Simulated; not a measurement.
**GaH₆NSiTe: single points with varied inputs**

How do the results and run time of GaH₆NSiTe respond when the settings are drawn wide?

Program: an electronic-structure code, Gaussian basis. Level of theory: the settings change from run to run. These are calculated values, not measurements.

### 1 The geometry

The structure was relaxed beforehand with PBE0-D4 in a triple-zeta def2 set. Te takes a core potential in def2 sets; no spin-orbit term is included.

SMILES `N[SiH]([GaH2])[TeH]`, 10 atoms, charge 0, spin multiplicity 1.

Atoms are counted from 1 here; the program's logs count them from 0.

Bond lengths: N1–Si2 1.703 Å, N1–H5 1.007 Å, N1–H6 1.006 Å, Si2–Ga3 2.362 Å, Si2–Te4 2.695 Å, Si2–H7 1.485 Å, Ga3–H8 1.566 Å, Ga3–H9 1.559 Å, Te4–H10 1.657 Å. Angles: Si2–N1–H5 122.7°, Si2–N1–H6 121.0°, H5–N1–H6 112.4°, N1–Si2–Ga3 124.2°, N1–Si2–Te4 113.5°, N1–Si2–H7 107.9°, Ga3–Si2–Te4 69.0°, Ga3–Si2–H7 127.0°, Te4–Si2–H7 100.2°, Si2–Ga3–H8 114.5°, Si2–Ga3–H9 119.2°, H8–Ga3–H9 126.0°, Si2–Te4–H10 90.5°.

Geometry (Å):

```tsv
atom	x (Å)	y (Å)	z (Å)
N1	-1.6787	1.1607	-0.3618
Si2	-0.5131	-0.0655	-0.5567
Ga3	0.4732	-1.2568	1.2284
Te4	2.0113	0.7690	-0.1177
H5	-1.8258	1.8845	-1.0463
H6	-2.0009	1.4278	0.5532
H7	-0.4341	-0.3957	-2.0023
H8	0.2323	-0.6266	2.6411
H9	1.1622	-2.6252	0.9400
H10	2.5737	-0.2724	-1.2779
```

### 2 SPW92/def2-SVP

This run has relativity set to scalar.

in.yaml

```yaml
crystal:
  periodic: [false, false, false]
  atoms:
    - {symbol: N, position_ang: [-1.678656, 1.160674, -0.361839]}
    - {symbol: Si, position_ang: [-0.513138, -0.065503, -0.556678]}
    - {symbol: Ga, position_ang: [0.473179, -1.256775, 1.228395]}
    - {symbol: Te, position_ang: [2.011313, 0.768995, -0.117650]}
    - {symbol: H, position_ang: [-1.825826, 1.884543, -1.046257]}
    - {symbol: H, position_ang: [-2.000949, 1.427825, 0.553209]}
    - {symbol: H, position_ang: [-0.434127, -0.395673, -2.002318]}
    - {symbol: H, position_ang: [0.232302, -0.626554, 2.641067]}
    - {symbol: H, position_ang: [1.162242, -2.625178, 0.939982]}
    - {symbol: H, position_ang: [2.573669, -0.272363, -1.277912]}
basis:
  gaussian: {orbitals: def2-SVP}
hamiltonian: {xc: {name: SPW92}, pseudopotentials: {relativity: scalar}}
output: {forces: true}
```

Started as:

```console
$ dft run in.yaml --threads 4 --pin off --events-out ev --progress --plain --max-ram 10444MiB
```

Output (excerpt; [...] marks lines left out):

```text
Functional definition: SPW92
  name "SPW92"
  cite "Dirac, Proc. Camb. Phil. Soc. 26, 376 (1930) doi:10.1017/S0305004100016108"
  cite "Slater, Phys. Rev. 81, 385 (1951) doi:10.1103/PhysRev.81.385"
  cite "Perdew & Wang, Phys. Rev. B 45, 13244 (1992) doi:10.1103/PhysRevB.45.13244"
[...]
1391 factors; their error is unknown
[...]
mean field -69414.32255782 eV, -2550.9293032823 hartree, gradient 3.0e-5 eV, S^2 0.000000; 0 other end points of the search recorded, 0 dependent functions left out
[...]
reference -69414.32259818 eV, -2550.9293047653 hartree; 41, 41 occupied and 79, 79 virtual orbitals, 1391 factors
Total energy: -69414.32259818 eV, -2550.9293047653 hartree
Relativity: scalar
Atom 0 at    -1.678656     1.160674    -0.361839 Å, force     0.205057    -0.565002    -0.142920 eV/Å
Atom 1 at    -0.513138    -0.065503    -0.556678 Å, force     0.189761    -0.257590     0.509342 eV/Å
Atom 2 at     0.473179    -1.256775     1.228395 Å, force    -0.012092     0.207344    -0.197714 eV/Å
Atom 3 at     2.011313     0.768995    -0.117650 Å, force    -0.120975     0.099982     0.364232 eV/Å
Atom 4 at    -1.825826     1.884543    -1.046257 Å, force    -0.123692     0.551681    -0.578526 eV/Å
Atom 5 at    -2.000949     1.427825     0.553209 Å, force    -0.256287     0.171040     0.749378 eV/Å
Atom 6 at    -0.434127    -0.395673    -2.002318 Å, force     0.020252    -0.071073    -0.348801 eV/Å
Atom 7 at     0.232302    -0.626554     2.641067 Å, force     0.032139    -0.018724    -0.109728 eV/Å
Atom 8 at     1.162242    -2.625178     0.939982 Å, force    -0.043077     0.106292    -0.001931 eV/Å
Atom 9 at     2.573669    -0.272363    -1.277912 Å, force     0.108914    -0.223951    -0.243332 eV/Å
Dipole moment:    -0.361144     0.381910    -0.245904 e Å
```

Run time: 0.65 s. Hardware: 4 threads of Intel Xeon 6985P-C at 2.30GHz, shared host; peak memory 0.47 GiB.

Largest force 0.810 eV/Å, dipole 2.79 D.

### 3 B2GP-PLYP/STO-3G

Set apart from the defaults: high accuracy.

in.yaml, as its differences from that of step 2:

```diff
@@ -14,4 +14,4 @@
 basis:
-  gaussian: {orbitals: def2-SVP}
-hamiltonian: {xc: {name: SPW92}, pseudopotentials: {relativity: scalar}}
-output: {forces: true}
+  gaussian: {orbitals: STO-3G}
+hamiltonian: {xc: {name: B2GP-PLYP}}
+accuracy: high
```

Launched as before.

Output (excerpt; [...] marks lines left out):

```text
Functional definition: B2GP-PLYP
  name "B2GP-PLYP"
  cite "Karton, Tarnopolsky, Lamère, Schatz & Martin, J. Phys. Chem. A 112, 12868 (2008) doi:10.1021/jp801805p"
  cite "Becke, Phys. Rev. A 38, 3098 (1988) doi:10.1103/PhysRevA.38.3098"
  cite "Lee, Yang & Parr, Phys. Rev. B 37, 785 (1988) doi:10.1103/PhysRevB.37.785"
[...]
1077 factors; integrals over basis functions are off by at most 5.8e-9 eV
[...]
mean field -239290.95738361 eV, -8793.7804866112 hartree, gradient 7.6e-8 eV, S^2 0.000000; 0 other end points of the search recorded, 0 dependent functions left out; unrestricted orbitals would lower it
33 core orbitals not correlated: weight in the atoms' cores, before any rotation towards them, 0.999 or more for the frozen orbitals, at most 0.000 for the correlated occupied ones
reference -239290.95740286 eV, -8793.7804873188 hartree; 22, 22 occupied and 10, 10 virtual orbitals, 1077 factors
second order -5.93099016 eV of doubles, -0.00000000 eV of singles
Total energy: -239293.09255932 eV, -8793.8589528713 hartree
```

Run time: 2.1 s. Hardware: 4 threads of Intel Xeon 6985P-C at 2.30GHz, shared host; peak memory 0.47 GiB.

### 4 SVWN5/ANO-RCC-VTZP

Options: atoms shaken by 0.15 Å, a grid of angular degree 11, high accuracy.

in.yaml

```yaml
crystal:
  periodic: [false, false, false]
  atoms:
    - {symbol: N, position_ang: [-1.707232, 1.113436, -0.421524]}
    - {symbol: Si, position_ang: [-0.530790, -0.045088, -0.426053]}
    - {symbol: Ga, position_ang: [0.461827, -1.182894, 1.501768]}
    - {symbol: Te, position_ang: [2.129099, 0.799207, -0.224799]}
    - {symbol: H, position_ang: [-1.656977, 1.703126, -0.881216]}
    - {symbol: H, position_ang: [-1.964054, 1.328156, 0.509097]}
    - {symbol: H, position_ang: [-0.649448, -0.295025, -1.953189]}
    - {symbol: H, position_ang: [0.272365, -0.549624, 2.773295]}
    - {symbol: H, position_ang: [1.012066, -2.464929, 1.057238]}
    - {symbol: H, position_ang: [2.608531, 0.033980, -1.458064]}
basis:
  gaussian: {orbitals: ANO-RCC-VTZP, final_grid: {core_spheres: 5, valence_spheres: 4, degree: 11}}
hamiltonian: {xc: {name: SVWN5}}
accuracy: high
output: {forces: true}
```

Launched as before.

Output (excerpt; [...] marks lines left out):

```text
Functional definition: SVWN5
  name "SVWN5"
  cite "Dirac, Proc. Camb. Phil. Soc. 26, 376 (1930) doi:10.1017/S0305004100016108"
  cite "Slater, Phys. Rev. 81, 385 (1951) doi:10.1103/PhysRev.81.385"
  cite "Vosko, Wilk & Nusair, Can. J. Phys. 58, 1200 (1980) doi:10.1139/p80-159"
[...]
4822 factors; integrals over basis functions are off by at most 4.9e-9 eV
[...]
mean field -246941.97166826 eV, -9074.9500755284 hartree, gradient 3.4e-8 eV, S^2 0.000000; 0 other end points of the search recorded, 0 dependent functions left out
[...]
reference -246941.97167605 eV, -9074.9500758147 hartree; 55, 55 occupied and 204, 204 virtual orbitals, 4822 factors
Total energy: -246941.97167605 eV, -9074.9500758147 hartree
Relativity: scalar
Atom 0 at    -1.707232     1.113436    -0.421524 Å, force    -2.439470   -21.610995    18.318332 eV/Å
Atom 1 at    -0.530790    -0.045088    -0.426053 Å, force     1.693080    -1.740111    -0.982966 eV/Å
Atom 2 at     0.461827    -1.182894     1.501768 Å, force    -0.246963     0.440177    -2.558403 eV/Å
Atom 3 at     2.129099     0.799207    -0.224799 Å, force    -1.674451     1.264942     2.699617 eV/Å
Atom 4 at    -1.656977     1.703126    -0.881216 Å, force     1.571101    23.000642   -18.412374 eV/Å
Atom 5 at    -1.964054     1.328156     0.509097 Å, force    -0.704310     0.734029     1.092223 eV/Å
Atom 6 at    -0.649448    -0.295025    -1.953189 Å, force     0.679385    -0.481853     0.689333 eV/Å
Atom 7 at     0.272365    -0.549624     2.773295 Å, force    -0.168820     0.989359     1.644184 eV/Å
Atom 8 at     1.012066    -2.464929     1.057238 Å, force     0.475967    -1.050118    -0.254868 eV/Å
Atom 9 at     2.608531     0.033980    -1.458064 Å, force     0.814483    -1.546073    -2.235077 eV/Å
Dipole moment:    -0.302696     0.162466     0.085124 e Å
```

It took 2.7 min on 4 threads of Intel Xeon 6985P-C at 2.30GHz, shared host; peak memory 2.4 GiB.

Largest force 29.504 eV/Å, dipole 1.70 D.

### 5 rPW86-PBE/ANO-RCC-VTZP

This run has high accuracy.

in.yaml

```yaml
crystal:
  periodic: [false, false, false]
  atoms:
    - {symbol: N, position_ang: [-1.678656, 1.160674, -0.361839]}
    - {symbol: Si, position_ang: [-0.513138, -0.065503, -0.556678]}
    - {symbol: Ga, position_ang: [0.473179, -1.256775, 1.228395]}
    - {symbol: Te, position_ang: [2.011313, 0.768995, -0.117650]}
    - {symbol: H, position_ang: [-1.825826, 1.884543, -1.046257]}
    - {symbol: H, position_ang: [-2.000949, 1.427825, 0.553209]}
    - {symbol: H, position_ang: [-0.434127, -0.395673, -2.002318]}
    - {symbol: H, position_ang: [0.232302, -0.626554, 2.641067]}
    - {symbol: H, position_ang: [1.162242, -2.625178, 0.939982]}
    - {symbol: H, position_ang: [2.573669, -0.272363, -1.277912]}
basis:
  gaussian: {orbitals: ANO-RCC-VTZP}
hamiltonian: {xc: {name: rPW86-PBE}}
accuracy: high
```

Launched as before.

Output:

```text
Functional definition: rPW86-PBE
  name "rPW86-PBE"
  cite "Murray, Lee & Langreth, J. Chem. Theory Comput. 5, 2754 (2009) doi:10.1021/ct900365q"
  cite "Perdew, Burke & Ernzerhof, Phys. Rev. Lett. 77, 3865 (1996) doi:10.1103/PhysRevLett.77.3865"
  parent pbe
  exchange = rpw86_x
  correlation = pbe_c
4871 factors; integrals over basis functions are off by at most 5.0e-9 eV
mean field evaluation 1: about -247315.7686 eV, gradient 8.5e1 eV
mean field evaluation 2: about -247232.3879 eV, gradient 1.7e2 eV
mean field evaluation 4: about -247327.2026 eV, gradient 2.3e1 eV
mean field evaluation 8: about -247328.2918 eV, gradient 1.1e0 eV
mean field evaluation 16: about -247328.2920 eV, gradient 9.1e-4 eV
mean field -247328.29204940 eV, -9089.1470876779 hartree, gradient 3.0e-8 eV, S^2 0.000000; 0 other end points of the search recorded, 0 dependent functions left out
reference -247328.29207077 eV, -9089.1470884631 hartree; 55, 55 occupied and 204, 204 virtual orbitals, 4871 factors
Total energy: -247328.29207077 eV, -9089.1470884631 hartree
Relativity: scalar
```

Wall time 86 s (4 threads of Intel Xeon 6985P-C at 2.30GHz, shared host); peak memory 2.5 GiB.

### 6 BHLYP/STO-3G

Options: a grid of angular degree 11, the search for lower states set to off.

in.yaml, as its differences from that of step 5:

```diff
@@ -14,4 +14,4 @@
 basis:
-  gaussian: {orbitals: ANO-RCC-VTZP}
-hamiltonian: {xc: {name: rPW86-PBE}}
-accuracy: high
+  gaussian: {orbitals: STO-3G, final_grid: {core_spheres: 5, valence_spheres: 4, degree: 11}}
+hamiltonian: {xc: {name: BHLYP}}
+scf: {lower_state_search: off}
```

Same command.

Output (excerpt; [...] marks lines left out):

```text
Functional definition: BHLYP
  name "BHLYP"
  cite "Becke, J. Chem. Phys. 98, 1372 (1993) doi:10.1063/1.464304"
  cite "Becke, Phys. Rev. A 38, 3098 (1988) doi:10.1103/PhysRevA.38.3098"
  cite "Lee, Yang & Parr, Phys. Rev. B 37, 785 (1988) doi:10.1103/PhysRevB.37.785"
[...]
712 factors; integrals over basis functions are off by at most 5.9e-5 eV
[...]
mean field -239336.65261734 eV, -8795.4597554775 hartree, gradient 4.2e-6 eV, S^2 0.000000; 0 other end points of the search recorded, 0 dependent functions left out
reference -239336.65288353 eV, -8795.4597652596 hartree; 55, 55 occupied and 10, 10 virtual orbitals, 712 factors
Total energy: -239336.65288353 eV, -8795.4597652596 hartree
Checks for a lower state left out: stability, starts, cluster_reference, orbital_swaps, neighbouring_geometries, increment
```

Wall time 0.6 s (4 threads of Intel Xeon 6985P-C at 2.30GHz, shared host); peak memory 0.47 GiB.

(Part 1 of 2 ends here.)
